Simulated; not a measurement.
# Mg: energy over volume and cell shape

Aim: map the energy of Mg (I4/mmm, No. 139; 1 atom in the cell) over two coordinates, and find its wells, ridges and stiffness.

Computed with an electronic-structure code (DFT PBEsol, scalar-relativistic, plane waves, PAW, unless a step's input says otherwise).

16 further runs of the same task are left out: 16 set aside as unsound or not needed.

**1. The starting structure**

Symmetry: I4/mmm, No. 139, tetragonal system. Conventional cell: a = 3.672 Å, b = 3.672 Å, c = 3.359 Å, α = 90.00°, β = 90.00°, γ = 90.00°. Mg (site symmetry 4/mmm) is surrounded by 10 Mg at 3.09 to 3.36 Å.

Structure file:

```
CELL_PARAMETERS angstrom
-1.83599 1.83599 1.67940
1.83599 -1.83599 1.67940
1.83599 1.83599 -1.67940
ATOMIC_POSITIONS crystal
Mg 0.00000 0.00000 0.00000
```

The structure comes from the Materials Project (structure only).

**2. Probe: one point at the start**

The input, input.yaml:

```yaml
crystal:
  lattice:
    - [-1.83599163, 1.83599163, 1.67940402]
    - [1.83599163, -1.83599163, 1.67940402]
    - [1.83599163, 1.83599163, -1.67940402]
  atoms:
    - { symbol: Mg, position: [0.0, 0.0, 0.0] }
basis:
  ecutwfc: 520.0
kpoints:
  mp_grid: { grid: [8, 8, 8] }
hamiltonian:
  xc: pbesol
scf:
  occupations: { method: gaussian, width: 0.1 }
output:
  forces: true
  stress: true
  eigenvalues: true
```

On the command line:

```console
$ dft run input.yaml --threads 1 --pin off --max-ram 2048MiB --backend cpu --events-out ev --progress --plain --runs-dir out
```

The log of the run, shortened:

```text
Warning: RAYON_NUM_THREADS=1 ignored (pool sized by the plan → 1); use --threads N
[...]
Pseudopotentials: kind: paw
Pseudopotential: Mg, paw, valence charge 10, recommended cutoff 420 eV (normal), Mg.paw
Functional definition: PBEsol
[...]
Crystal: 1 atoms, lattice volume = 22.644 Å³
Basis set: ecut = 520 eV, 611 PW (Γ), exchange–correlation on 48×48×48 points (8 copies of the dense FFT grid, shifted against one another)
Bands: 9, of which v1, the nominal top of the filled ones, is band 5 counted from 1 (4 counted from 0)
Symmetry: 16 space group operations
Space group: I4/mmm (ITA 139), of the structure as read, at distance tolerance 2.8e-5 Å
k-points: 59 of 512
[...]
SCF iter   1: F=—  HF=-1912.026434 eV  |F-HF|=—  |Δ(HF+E_count)|=         —  Δρ=1.97e-3  dr2=3.53e-4  ethr=1.77e-3  ⟨swp⟩=5.4  Hψ=3738  notcnv=0
[...]
SCF iter   6: F=-1912.025933 eV  HF=-1912.025933 eV  |F-HF|=5.91e-11  |Δ(HF+E_count)|=   7.84e-9  Δρ=5.54e-7  dr2=3.99e-11  ethr=8.30e-11  ⟨swp⟩=2.1  Hψ=1651  notcnv=0
[...]
SCF converged after 6 iterations
Free energy (F): -1912.025933 eV
[...]
E sigma→0 (E₀):  -1912.025304 eV
Entropy (-TS):   -0.001258 eV (-1.258 meV/atom)
Fermi energy:    5.686960 eV
[...]
--- Forces (eV/Å), atoms counted from 1 ---
  atom   1  Mg     0.00000000     0.00000000     0.00000000
[...]
--- Stress (GPa, compression-positive) ---
       -0.028769       0.000000       0.000000
        0.000000      -0.028769      -0.000000
        0.000000       0.000000      -0.578213
  P = ⅓ Tr σ = -0.2119 GPa (-2.119 kbar)
--- Band table (eV; the first three rows and the last of 59) ---
  k-point 0: bands = ["-69.9390", "-36.8651", "-36.8651", "-36.8572", "-1.2662", "17.6973", "19.5518", "19.5518", "19.8865"]
[...]
```

It took 1.7 s on 1 thread of Arm Neoverse N1, shared host; peak memory 0.26 GiB.

The probe gives pressure -0.2 GPa, largest force 0.00 eV/Å, gap on this mesh none (metal). By this gap the next run takes a mesh of 16×16×16.

**3. Full relaxation**

Changes to input.yaml since step 2:

```diff
@@ -10,3 +10,3 @@
 kpoints:
-  mp_grid: { grid: [8, 8, 8] }
+  mp_grid: { grid: [16, 16, 16] }
 hamiltonian:
@@ -19 +19,6 @@
   eigenvalues: true
+relax:
+  adjacent_minimum: "off"
+  f_tol: 0.005
+  max_steps: 80
+  cell: { stress_tol: 0.05 }
```

On the command line:

```console
$ dft run input.yaml --threads 1 --pin off --max-ram 2048MiB --backend cpu --events-out ev --progress --plain --runs-dir out
```

The log of the run:

```text
Warning: RAYON_NUM_THREADS=1 ignored (pool sized by the plan → 1); use --threads N
Engine: dft, aarch64-unknown-linux-gnu
[... 3 set-up lines as earlier in the session ...]
  exchange = pbesol_x
  correlation = pbesol_c
Crystal: 1 atoms, lattice volume = 22.644 Å³
Basis set: ecut = 520 eV, 611 PW (Γ), exchange–correlation on 48×48×48 points (8 copies of the dense FFT grid, shifted against one another)
Bands: 9, of which v1, the nominal top of the filled ones, is band 5 counted from 1 (4 counted from 0)
[... 2 set-up lines as earlier in the session ...]
k-points: 349 of 4096
Non-local potential: Mg, projectors of the file, l = 0: 3, l = 1: 2, l = 2: 1
PAW form: soft (Blöchl's): semilocal exchange-correlation on the pseudo side does not see the compensation charge
PAW frozen core: Mg, regenerated for the run's functional, and the local potential with it (the file was generated under x = pbe(κ = 0.804, μ = 0.2195149727645171), c = pbe(β = 0.06672455060314922))
PAW one-centre angular grid: Mg, 110 points (default); XC on 64 Gauss nodes
Initial density: superposition of atomic densities (neutral atoms: chi_scale 0, normalization atom), corrected by the library's trained network
Initial wavefunctions: pseudopotential atomic-orbital guess
Functional: x = pbesol(κ = 0.804, μ = 0.12345679012345678), c = pbesol(β = 0.046)
SCF iter   1: F=—  HF=-1912.024059 eV  |F-HF|=—  |Δ(HF+E_count)|=         —  Δρ=1.98e-3  dr2=3.28e-4  ethr=1.77e-3  ⟨swp⟩=5.4  Hψ=22178  notcnv=0
preconditioner: auto → none  [metal: Δε(μ)=0.031 eV  Ē_g=10.093 eV  σ=0.100 eV  W_gap=0.17  n_scr=0 (ndim 8)  ℏωp=11.0 eV  f_vac=0.000  D(μ)=0.40/eV (n_scr^D=0)]
SCF iter   2: F=—  HF=-1912.023610 eV  |F-HF|=—  |Δ(HF+E_count)|=   4.49e-4  Δρ=5.44e-4  dr2=2.48e-5  ethr=3.28e-6  ⟨swp⟩=2.4  Hψ=7598  notcnv=0
SCF iter   3: F=—  HF=-1912.023586 eV  |F-HF|=—  |Δ(HF+E_count)|=   2.36e-5  Δρ=7.97e-5  dr2=8.65e-7  ethr=2.48e-7  ⟨swp⟩=2.0  Hψ=4863  notcnv=0
iter 4 did not close the SCF: its close was put off for the readings that it lacked (scf_convergence_deferred on its scf_iter line)
SCF iter   4: F=-1912.023587 eV  HF=-1912.023587 eV  |F-HF|=5.86e-8  |Δ(HF+E_count)|=   4.66e-7  Δρ=1.95e-5  dr2=3.91e-8  ethr=8.65e-9  ⟨swp⟩=2.1  Hψ=4560  notcnv=0
iter 5 did not close the SCF: its close was put off for the readings that it lacked (scf_convergence_deferred on its scf_iter line)
SCF iter   5: F=-1912.023587 eV  HF=-1912.023587 eV  |F-HF|=2.66e-9  |Δ(HF+E_count)|=   3.53e-8  Δρ=4.27e-6  dr2=2.69e-9  ethr=3.91e-10  ⟨swp⟩=2.0  Hψ=4834  notcnv=0
SCF iter   6: F=-1912.023587 eV  HF=-1912.023587 eV  |F-HF|=9.78e-12  |Δ(HF+E_count)|=   1.81e-9  Δρ=2.30e-7  dr2=7.77e-12  ethr=2.69e-11  ⟨swp⟩=2.0  Hψ=9583  notcnv=0
SCF 1 converged in 6 iterations: F = -1912.023587 eV  dr2 = 7.77e-12
relax step   1: F+E_penalty+E_count = -1912.02358674 eV  Δ(F+E_penalty+E_count) = +0.000e0 eV  max|allowed force component| = 0.000e0 eV/Å  Δτ_max = 0.0000 Å  P = -0.144 GPa  Ω = 22.644 Å³  (6 SCF iters, dr2 threshold 1.00e-7 eV, accepted)
Crystal: 1 atoms, lattice volume = 22.576 Å³
Initial density: handed on by an earlier stage of this run
Initial wavefunctions: those handed on with the density
iter 1 solved again at ethr=1.68e-8 eV; its pass at ethr=3.10e-3 eV (dr2=1.68e-6 eV) is discarded
SCF iter   1: F=—  HF=-1912.023894 eV  |F-HF|=—  |Δ(HF+E_count)|=         —  Δρ=6.59e-5  dr2=1.09e-6  ethr=1.68e-8  ⟨swp⟩=3.3  Hψ=31020  notcnv=0
preconditioner: auto → none  [metal: Δε(μ)=0.013 eV  Ē_g=10.114 eV  σ=0.100 eV  W_gap=0.07  n_scr=0 (ndim 8)  ℏωp=11.1 eV  f_vac=0.000  D(μ)=0.37/eV (n_scr^D=0)]
SCF iter   2: F=—  HF=-1912.023893 eV  |F-HF|=—  |Δ(HF+E_count)|=   1.04e-6  Δρ=3.12e-5  dr2=2.29e-7  ethr=1.09e-8  ⟨swp⟩=1.0  Hψ=3141  notcnv=0
SCF iter   3: F=-1912.023893 eV  HF=-1912.023893 eV  |F-HF|=1.78e-10  |Δ(HF+E_count)|=   3.30e-8  Δρ=1.39e-6  dr2=2.67e-10  ethr=1.00e-9  ⟨swp⟩=4.9  Hψ=14163  notcnv=0
SCF 2 converged in 3 iterations: F = -1912.023893 eV  dr2 = 2.67e-10
relax step   2: F+E_penalty+E_count = -1912.02389308 eV  Δ(F+E_penalty+E_count) = -3.063e-4 eV  max|allowed force component| = 0.000e0 eV/Å  Δτ_max = 0.0000 Å  P = -0.052 GPa  Ω = 22.576 Å³  energy of the carried Pulay correction = +6.782e-7 eV  (3 SCF iters, dr2 threshold 1.00e-7 eV, accepted)
Crystal: 1 atoms, lattice volume = 22.547 Å³
Basis set: ecut = 520 eV, 619 PW (Γ), exchange–correlation on 48×48×48 points (8 copies of the dense FFT grid, shifted against one another)
iter 1 solved again at ethr=5.52e-8 eV; its pass at ethr=3.10e-3 eV (dr2=5.52e-6 eV) is discarded
SCF iter   1: F=—  HF=-1912.024097 eV  |F-HF|=—  |Δ(HF+E_count)|=         —  Δρ=1.09e-4  dr2=2.52e-6  ethr=5.52e-8  ⟨swp⟩=3.2  Hψ=31236  notcnv=0
preconditioner: auto → none  [metal: Δε(μ)=0.008 eV  Ē_g=10.124 eV  σ=0.100 eV  W_gap=0.04  n_scr=0 (ndim 8)  ℏωp=11.1 eV  f_vac=0.000  D(μ)=0.37/eV (n_scr^D=0)]
SCF iter   2: F=—  HF=-1912.024096 eV  |F-HF|=—  |Δ(HF+E_count)|=   5.86e-7  Δρ=5.31e-5  dr2=5.53e-7  ethr=2.52e-8  ⟨swp⟩=1.0  Hψ=3141  notcnv=0
SCF iter   3: F=-1912.024096 eV  HF=-1912.024096 eV  |F-HF|=6.43e-10  |Δ(HF+E_count)|=   1.08e-7  Δρ=2.46e-6  dr2=8.25e-10  ethr=9.41e-10  ⟨swp⟩=3.8  Hψ=12390  notcnv=0
SCF 3 converged in 3 iterations: F = -1912.024096 eV  dr2 = 8.25e-10
relax step   3: F+E_penalty+E_count = -1912.02409605 eV  Δ(F+E_penalty+E_count) = -2.030e-4 eV  max|allowed force component| = 0.000e0 eV/Å  Δτ_max = 0.0000 Å  P = -0.028 GPa  Ω = 22.547 Å³  energy of the carried Pulay correction = +9.295e-7 eV  (3 SCF iters, dr2 threshold 9.41e-8 eV, accepted)
Initial wavefunctions: pseudopotential atomic-orbital guess (no wavefunctions were taken with the density)
iter 1 solved again at ethr=1.28e-8 eV; its pass at ethr=3.10e-3 eV (dr2=1.28e-6 eV) is discarded
SCF iter   1: F=—  HF=-1912.024096 eV  |F-HF|=—  |Δ(HF+E_count)|=         —  Δρ=9.39e-6  dr2=1.30e-9  ethr=1.28e-8  ⟨swp⟩=3.9  Hψ=32121  notcnv=0
SCF iter   2: F=—  HF=-1912.024095 eV  |F-HF|=—  |Δ(HF+E_count)|=   7.97e-7  Δρ=4.71e-6  dr2=3.32e-10  ethr=1.30e-11  ⟨swp⟩=1.9  Hψ=4034  notcnv=0
SCF iter   3: F=-1912.024095 eV  HF=-1912.024095 eV  |F-HF|=9.09e-13  |Δ(HF+E_count)|=   1.97e-8  Δρ=4.63e-8  dr2=2.70e-13  ethr=1.00e-12  ⟨swp⟩=4.4  Hψ=15295  notcnv=0
SCF 4 converged in 3 iterations: F = -1912.024095 eV  dr2 = 2.70e-13
relax step   4: F+E_penalty+E_count = -1912.02409545 eV  Δ(F+E_penalty+E_count) = +5.992e-7 eV  max|allowed force component| = 0.000e0 eV/Å  Δτ_max = 0.0000 Å  P = -0.028 GPa  Ω = 22.547 Å³  stress off target by 3.99e-2 GPa  SCF on the basis re-selected at this cell (its energy is not comparable with the rows above)  (3 SCF iters)
basis re-selected at this cell: Δ(F+E_penalty+E_count) = +5.992e-7 eV, ΔP = -0.000 GPa vs the last step (what re-selecting the basis moved, of the pressure what is left beyond the Pulay correction that the steps carried, after the strain that the cell walked since its last selection, with what the two solves' SCF thresholds leave and, on support functions, any second-order correction that the steps lacked; it is no measure of the basis error at this ecutwfc). This SCF's stress stands 3.99e-2 GPa from its target on what of the cell is left free (relax.cell.stress_tol is 5.00e-2 GPa) and its largest allowed force component is 0.00e0 eV/Å (relax.f_tol is 5.00e-3 eV/Å): within both
SCF converged after 3 iterations
Free energy (F): -1912.024095 eV
Harris-Foulkes:  -1912.024095 eV  (|F-HF|=9.09e-13)
Internal energy: -1912.022238 eV  (E = F + TS)
E sigma→0 (E₀):  -1912.023167 eV
Entropy (-TS):   -0.001857 eV (-1.857 meV/atom)
Fermi energy:    5.823284 eV
--- Per-component energies (eV) ---
  E_band       = -354.807801
  E_kinetic    = 74.959886
  E_local      = -1613.144857  (includes V_loc(G=0)·N_el)
  E_nonlocal   = 96.395930
  E_hartree    = 575.221779
  E_xc         = -28.168642
  E_vxc        = -36.520713  (∫ρ·V_xc dr)
  E_paw        = -281.300691  (= ΣΔE_a)
  E_vpaw       = -26.941619  (= ΣTr[D̂ρ^β])
  E_aug_tail   = -0.000002  (compensation charges beyond the density's cutoff)
  E_ewald      = -736.044504
  E_core_change = 0.058862  (= ΣΔE_core)
  E_smearing   = -0.001857  (= −TS)
  E_closure    = 0.000000  (closes the sum)
  Σ components = -1912.024095   (vs F -1912.024095, Δ=0.00e0)
--- Forces (eV/Å), atoms counted from 1 ---
  atom   1  Mg     0.00000000     0.00000000     0.00000000
  max |Σ_I F_I| component: 4.93e-32 eV/Å
--- Stress (GPa, compression-positive) ---
       -0.022470       0.000000       0.000000
        0.000000      -0.022470       0.000000
        0.000000      -0.000000      -0.039867
  P = ⅓ Tr σ = -0.0283 GPa (-0.283 kbar)
--- Band table (eV; the first three rows and the last of 349) ---
  k-point 0: bands = ["-69.8968", "-36.8220", "-36.8220", "-36.8165", "-1.2489", "17.9932", "19.4500", "19.4500", "20.1582"]
  k-point 1: bands = ["-69.8967", "-36.8234", "-36.8220", "-36.8170", "-1.1599", "16.9349", "19.0352", "19.0590", "19.4513"]
  k-point 2: bands = ["-69.8963", "-36.8273", "-36.8218", "-36.8182", "-0.8932", "14.9256", "18.2198", "18.3572", "19.2523"]
  k-point 348: bands = ["-69.8905", "-36.8502", "-36.8502", "-36.8398", "9.1327", "9.1327", "9.4461", "9.9570", "10.8299"]
--- Relaxed structure (3 steps of the walk, 3 accepted, 1 SCFs on fresh bases) ---
  F+E_penalty+E_count = -1912.02409545 eV   max|allowed force component| = 0.000e0 eV/Å   (the final SCF, on the basis selected at the relaxed cell)
  cell:  # Å, volume = 22.5469 Å³
    - [-1.8219578674254346, 1.8219578674254346, 1.6980524726956652]
    - [1.8219578674254346, -1.8219578674254346, 1.6980524726956652]
    - [1.8219578674254346, 1.8219578674254346, -1.6980524726956652]
  atoms:
    - { symbol: Mg, position: [0.0, 0.0, 0.0] }
```

Run time: 33 s. Hardware: 1 thread of Arm Neoverse N1, shared host; peak memory 0.39 GiB.

Step by step:

| step | energy from step 1 (eV/cell) | largest force component (eV/Å) | pressure (GPa) | volume (Å³) |
| --- | --- | --- | --- | --- |
| 1 | 0.0000 | 0.0000 | -0.14 | 22.64 |
| 2 | -0.0003 | 0.0000 | -0.05 | 22.58 |
| 3 | -0.0005 | 0.0000 | -0.03 | 22.55 |
| 4 | -0.0005 | 0.0000 | -0.03 | 22.55 |

Step 1 is the start. Step 4 repeats the geometry before it on a plane-wave basis chosen anew for that cell, so its energy need not be comparable with the rows above.

Lengths and angles in the start's conventional setting:

|  | before | after | change |
| --- | --- | --- | --- |
| a (Å) | 3.672 | 3.644 | -0.8 % |
| b (Å) | 3.672 | 3.644 | -0.8 % |
| c (Å) | 3.359 | 3.396 | +1.1 % |
| volume (Å³/atom) | 22.64 | 22.55 | -0.4 % |
| shortest distance (Å) | 3.092 | 3.086 | -0.2 % |
| space group (0.01 Å) | I4/mmm | I4/mmm | same |

The run keeps the 16 symmetry operations of the start, so it could not have lowered the symmetry.

**4. The zero of the map**

The input, input.yaml:

```yaml
crystal:
  lattice:
    - [-1.8219578674, 1.8219578674, 1.6980524727]
    - [1.8219578674, -1.8219578674, 1.6980524727]
    - [1.8219578674, 1.8219578674, -1.6980524727]
  atoms:
    - { symbol: Mg, position: [0.0, 0.0, 0.0] }
basis:
  ecutwfc: 520.0
kpoints:
  mp_grid: { grid: [20, 20, 20] }
hamiltonian:
  xc: pbesol
scf:
  occupations: { method: gaussian, width: 0.15 }
output:
  forces: true
  stress: true
  eigenvalues: true
```

On the command line:

```console
$ dft run input.yaml --threads 1 --pin off --max-ram 2048MiB --backend cpu --events-out ev --progress --plain --runs-dir out
```

The log of the run, shortened:

```text
[...]
SCF converged after 6 iterations
Free energy (F): -1912.026021 eV
[...]
E sigma→0 (E₀):  -1912.024069 eV
Entropy (-TS):   -0.003905 eV (-3.905 meV/atom)
Fermi energy:    5.795600 eV
[...]
--- Forces (eV/Å), atoms counted from 1 ---
  atom   1  Mg     0.00000000     0.00000000     0.00000000
[...]
--- Stress (GPa, compression-positive) ---
       -0.072409       0.000000       0.000000
        0.000000      -0.072409       0.000000
       -0.000000       0.000000       0.047622
  P = ⅓ Tr σ = -0.0324 GPa (-0.324 kbar)
--- Band table (eV; the first three rows and the last of 641) ---
  k-point 0: bands = ["-69.8969", "-36.8222", "-36.8222", "-36.8163", "-1.2489", "17.9932", "19.4501", "19.4501", "20.1585"]
[...]
```

Run time: 13 s. Hardware: 1 thread of Arm Neoverse N1, shared host; peak memory 0.44 GiB.

**5. Plan of the scan**

The energy is mapped over volume and the cell's shape.

First coordinate, volume per atom: 7 values from 20.74 to 24.35 Å³. Second coordinate, c/a of the conventional cell: 7 values from 0.777 to 1.118.

Nothing else is relaxed (symmetry fixes all fractional coordinates). Energies count from the relaxed crystal. Points are written as (first, second).

Of the runs on the grid, 8 are shown in the steps below; the others differ only in the two coordinates.

**6. Point (21.95 Å³, 0.990)**

Changes to input.yaml since step 4:

```diff
@@ -2,5 +2,5 @@
   lattice:
-    - [-1.8219578674, 1.8219578674, 1.6980524727]
-    - [1.8219578674, -1.8219578674, 1.6980524727]
-    - [1.8219578674, 1.8219578674, -1.6980524727]
+    - [-1.7694686321, 1.7694686321, 1.7523047863]
+    - [1.7694686321, -1.7694686321, 1.7523047863]
+    - [1.7694686321, 1.7694686321, -1.7523047863]
   atoms:
```

On the command line:

```console
$ dft run input.yaml --threads 1 --pin off --max-ram 2048MiB --backend cpu --events-out ev --progress --plain --runs-dir out
```

The log of the run, shortened:

```text
Warning: RAYON_NUM_THREADS=1 ignored (pool sized by the plan → 1); use --threads N
[...]
[... 3 set-up lines as earlier in the session ...]
[...]
Crystal: 1 atoms, lattice volume = 21.946 Å³
Basis set: ecut = 520 eV, 603 PW (Γ), exchange–correlation on 48×48×48 points (8 copies of the dense FFT grid, shifted against one another)
Bands: 9, of which v1, the nominal top of the filled ones, is band 5 counted from 1 (4 counted from 0)
[... 2 set-up lines as earlier in the session ...]
k-points: 641 of 8000
[...]
SCF iter   1: F=—  HF=-1912.025287 eV  |F-HF|=—  |Δ(HF+E_count)|=         —  Δρ=2.06e-3  dr2=3.44e-4  ethr=1.77e-3  ⟨swp⟩=5.1  Hψ=40102  notcnv=0
[...]
SCF iter   6: F=-1912.024756 eV  HF=-1912.024756 eV  |F-HF|=1.59e-12  |Δ(HF+E_count)|=  3.70e-10  Δρ=9.42e-8  dr2=6.45e-13  ethr=2.86e-12  ⟨swp⟩=1.9  Hψ=17538  notcnv=0
[...]
SCF converged after 6 iterations
Free energy (F): -1912.024756 eV
[...]
E sigma→0 (E₀):  -1912.022720 eV
Entropy (-TS):   -0.004072 eV (-4.072 meV/atom)
Fermi energy:    6.032778 eV
[...]
--- Forces (eV/Å), atoms counted from 1 ---
  atom   1  Mg     0.00000000     0.00000000     0.00000000
[...]
--- Stress (GPa, compression-positive) ---
        0.893812       0.000000       0.000000
        0.000000       0.893812      -0.000000
       -0.000000      -0.000000       0.952195
  P = ⅓ Tr σ = 0.9133 GPa (9.133 kbar)
--- Band table (eV; the first three rows and the last of 641) ---
  k-point 0: bands = ["-69.6357", "-36.5574", "-36.5574", "-36.5565", "-1.1393", "19.1879", "19.3877", "19.3877", "21.2754"]
[...]
```

It took 13 s on 1 thread of Arm Neoverse N1, shared host; peak memory 0.43 GiB.

That is 1.3 meV/atom from the zero.

**7. The run at (20.74 Å³, 0.777)**

The input, input.yaml:

```yaml
crystal:
  lattice:
    - [-1.8828489689, 1.8828489689, 1.4627853639]
    - [1.8828489689, -1.8828489689, 1.4627853639]
    - [1.8828489689, 1.8828489689, -1.4627853639]
  atoms:
    - { symbol: Mg, position: [0.0, 0.0, 0.0] }
basis:
  ecutwfc: 520.0
kpoints:
  mp_grid: { grid: [20, 20, 20] }
hamiltonian:
  xc: pbesol
scf:
  occupations: { method: gaussian, width: 0.15 }
output:
  forces: true
  stress: true
  eigenvalues: true
  write_density: true
  write_potential: true
  elf: true
  volumetric_format: npy
```

On the command line:

```console
$ dft run input.yaml --threads 1 --pin off --max-ram 2048MiB --backend cpu --events-out ev --progress --plain --runs-dir out
```

The log of the run, shortened:

```text
[...]
SCF converged after 6 iterations
Free energy (F): -1911.958097 eV
[...]
E sigma→0 (E₀):  -1911.956154 eV
Entropy (-TS):   -0.003885 eV (-3.885 meV/atom)
Fermi energy:    6.425737 eV
[...]
--- Forces (eV/Å), atoms counted from 1 ---
  atom   1  Mg     0.00000000     0.00000000    -0.00000000
[...]
--- Stress (GPa, compression-positive) ---
        2.231335      -0.000000       0.000000
       -0.000000       2.231335       0.000000
       -0.000000      -0.000000      10.326711
  P = ⅓ Tr σ = 4.9298 GPa (49.298 kbar)
--- Band table (eV; the first three rows and the last of 641) ---
  k-point 0: bands = ["-69.0406", "-35.9633", "-35.9633", "-35.9402", "-0.9068", "16.9772", "19.4061", "19.4061", "19.5100"]
[...]
```

It took 17 s on 1 thread of Arm Neoverse N1, shared host; peak memory 0.42 GiB.

Axes a, b and c in the maps are those of this run's conventional cell (a, b, c = 3.766, 3.766, 2.926 Å).

Density in a lattice plane of the grid's cell (edges 3.77 and 2.93 Å, at 0.000 of the third edge), which holds Mg.

Ten even steps from '0' (0.08 e/Å³) to '9' (31.41 e/Å³):
```
763100000000000000000136
321000000000000000000012
000000000000000000000000
000000000000000000000000
000000000000000000000000
000000000000000000000000
000000000000000000000000
000000000000000000000000
000000000000000000000000
000000000000000000000000
000000000000000000000000
000000000000000000000000
000000000000000000000000
321000000000000000000012
763100000000000000000136
984200000000000000000248
```
Columns run along the first of these edges and rows up along the second, over one cell in 24 and 16 even steps from the bottom left corner. Atoms in the plane (fractional): Mg at (0.00, 0.00).

ELF in the same plane.

Values, 10 rows by 12 columns:
```
0.33 0.41 0.24 0.05 0.31 0.43 0.42 0.43 0.31 0.06 0.24 0.41
0.37 0.27 0.09 0.14 0.40 0.44 0.43 0.44 0.40 0.14 0.09 0.27
0.09 0.08 0.17 0.41 0.48 0.45 0.43 0.45 0.48 0.41 0.17 0.08
0.36 0.42 0.53 0.58 0.52 0.46 0.42 0.46 0.52 0.58 0.54 0.42
0.70 0.70 0.68 0.63 0.54 0.46 0.42 0.46 0.54 0.63 0.68 0.70
0.36 0.42 0.54 0.58 0.52 0.46 0.42 0.46 0.52 0.58 0.53 0.42
0.09 0.08 0.17 0.41 0.48 0.45 0.42 0.45 0.48 0.41 0.17 0.08
0.37 0.27 0.09 0.14 0.40 0.44 0.42 0.44 0.40 0.14 0.09 0.27
0.33 0.41 0.24 0.06 0.31 0.43 0.42 0.43 0.31 0.05 0.24 0.41
0.17 0.35 0.32 0.05 0.27 0.42 0.42 0.42 0.27 0.05 0.32 0.35
```
Columns run along the first of these edges and rows up along the second, over one cell in 12 and 10 even steps from the bottom left corner. Atoms in the plane (fractional): Mg at (0.00, 0.00).

Both are smooth fields of the valence electrons: close to the nuclei they are not physical.

Outside the cores ELF peaks at 0.70 on the Mg–Mg line, 1.5 Å from Mg.

That is 67.9 meV/atom from the zero.

[end of part 1 of 2]
